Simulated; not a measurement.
Nudged elastic band run: Ca₈CO₈

Input:

```yaml
crystal:
  lattice:
    - [0.0, 4.8307, 4.8307]
    - [4.8307, 0.0, 4.8307]
    - [4.8307, 4.8307, 0.0]
  atoms:
    - { symbol: Ca, position: [0.04183087, -0.01786221, -0.01806094] }
    - { symbol: O, position: [0.2728047, 0.23614684, 0.23595026] }
    - { symbol: Ca, position: [0.04183554, -0.0178649, 0.49418285] }
    - { symbol: O, position: [0.2728112, 0.23615537, 0.75516536] }
    - { symbol: Ca, position: [0.04179986, 0.4943984, -0.01805357] }
    - { symbol: O, position: [0.27283411, 0.75531996, 0.23596789] }
    - { symbol: Ca, position: [0.05178226, 0.48285273, 0.48272179] }
    - { symbol: O, position: [0.27874824, 0.74057201, 0.74038336] }
    - { symbol: Ca, position: [0.52623182, -0.00860436, -0.00877886] }
    - { symbol: O, position: [0.57705259, 0.30768833, 0.30764637], spin: 0.23 }
    - { symbol: Ca, position: [0.52984701, -0.03602073, 0.50313328] }
    - { symbol: O, position: [0.78023379, 0.24211555, 0.7388677] }
    - { symbol: Ca, position: [0.52970373, 0.50327969, -0.03604108] }
    - { symbol: O, position: [0.78026045, 0.73903453, 0.24192937] }
    - { symbol: Ca, position: [0.52966689, 0.50326807, 0.503141] }
    - { symbol: O, position: [0.78027889, 0.73903293, 0.73885819] }
    - { symbol: C, position: [-0.19152076, 0.23066768, 0.23048032], spin: 0.32 }
magnetization:
  spin_polarized: true
basis:
  ecutwfc: 420.0
kpoints:
  mp_grid: { grid: [2, 2, 2] }
hamiltonian:
  xc: pbe
scf:
  occupations: { method: fermi_dirac, width: 0.02 }
  lower_state_search: "off"
neb:
  images: 5
  f_tol: 0.03
  initial_path: linear
  max_iterations: 47
  optimiser: lbfgs
  final_atoms:
    - { symbol: Ca, position: [-0.02995669, -0.00274613, 0.03605671] }
    - { symbol: O, position: [0.227068, 0.26427898, 0.24481802] }
    - { symbol: Ca, position: [-0.02995946, -0.00277711, 0.49678766] }
    - { symbol: O, position: [0.22704235, 0.2642915, 0.76399958] }
    - { symbol: Ca, position: [-0.02641745, 0.50910792, 0.00875045] }
    - { symbol: O, position: [0.22089083, 0.76003419, 0.25961635] }
    - { symbol: Ca, position: [-0.02987815, 0.53641323, 0.49681972] }
    - { symbol: O, position: [0.2270381, 0.74518246, 0.76396682] }
    - { symbol: Ca, position: [0.45804758, 0.00608527, 0.01801836] }
    - { symbol: O, position: [0.7196391, 0.25843479, 0.26105673] }
    - { symbol: Ca, position: [0.44792161, 0.01766949, 0.51728582] }
    - { symbol: O, position: [0.92285185, 0.19264936, 0.69228173] }
    - { symbol: Ca, position: [0.45798601, 0.51837011, 0.01801211] }
    - { symbol: O, position: [0.71967174, 0.76141662, 0.26106191] }
    - { symbol: Ca, position: [0.4580089, 0.51835978, 0.50580165] }
    - { symbol: O, position: [0.71967047, 0.76142267, 0.7580247] }
    - { symbol: C, position: [0.69129947, 0.26994646, -0.23050479] }
  order_check: true
```

Launched with:

```bash
$ dft run input.yaml --threads 2 --pin off --max-ram 5120MiB --backend cpu --events-out ev --progress --plain --runs-dir out
```

Output, in part (warnings, iteration lines):

```
NEB end point (image 0): max|allowed force component| = 8.306e-3 eV/Å (the criterion of neb.relax_end_points is 1.000e-2)
NEB end point (image 6): max|allowed force component| = 2.055e-2 eV/Å (the criterion of neb.relax_end_points is 1.000e-2)
NEB iter   1: max|band force component| = 1.449e1 eV/Å  barrier→ = 11.4336 eV  barrier← = 11.4336 eV  Δτ_max = 0.2000 Å  (114 SCF iters)
NEB iter   2: max|band force component| = 6.422e0 eV/Å  barrier→ = 7.5794 eV  barrier← = 7.5794 eV  Δτ_max = 0.1593 Å  (63 SCF iters)
Error: did not converge after 100 iterations: dr2 = 5.49e-2 (threshold 1.00e-7), under the density mixer `msr1`, which `scf.mixing.algorithm: auto` chose by the deck's other keys (type `scf.mixing.algorithm: msr1` to keep it); raise `scf.max_iter`, which need not help a stalled SCF, or adjust the …
```

The run ended unconverged. The band didn't meet its force threshold, so its energies are provisional: the largest band force was still 6.42 eV/Å, and over the last iterations the top moved between 7.58 and 11.43 eV. Limits of this set-up: coarse k mesh, a small cell, in which the defect meets its images, a typed lattice constant that wasn't relaxed here.

Final band (atoms are numbered from 1 in the order of the input):

| image | path coordinate (Å) | energy (eV) | Ca5–C17 (Å) | Ca9–O12 (Å) | O10–C17 (Å) |
| --- | --- | --- | --- | --- | --- |
| 0 | 0.00 | 0.00 | 2.40 | 2.44 | 1.29 |
| 1 | 0.94 | 4.51 | 1.87 | 2.57 | 1.97 |
| 2 | 1.89 | 5.38 | 1.82 | 2.68 | 2.77 |
| 3 | 2.85 | 7.58 | 1.78 | 2.81 | 3.48 |
| 4 | 3.81 | 5.38 | 2.23 | 3.05 | 3.81 |
| 5 | 4.76 | 4.51 | 3.12 | 3.17 | 3.53 |
| 6 | 5.70 | 0.00 | 4.00 | 3.29 | 3.42 |

Time of the run: 5.4 min on 2 threads of Arm Neoverse V1, with other jobs on the host, peak memory 1.4 GiB.
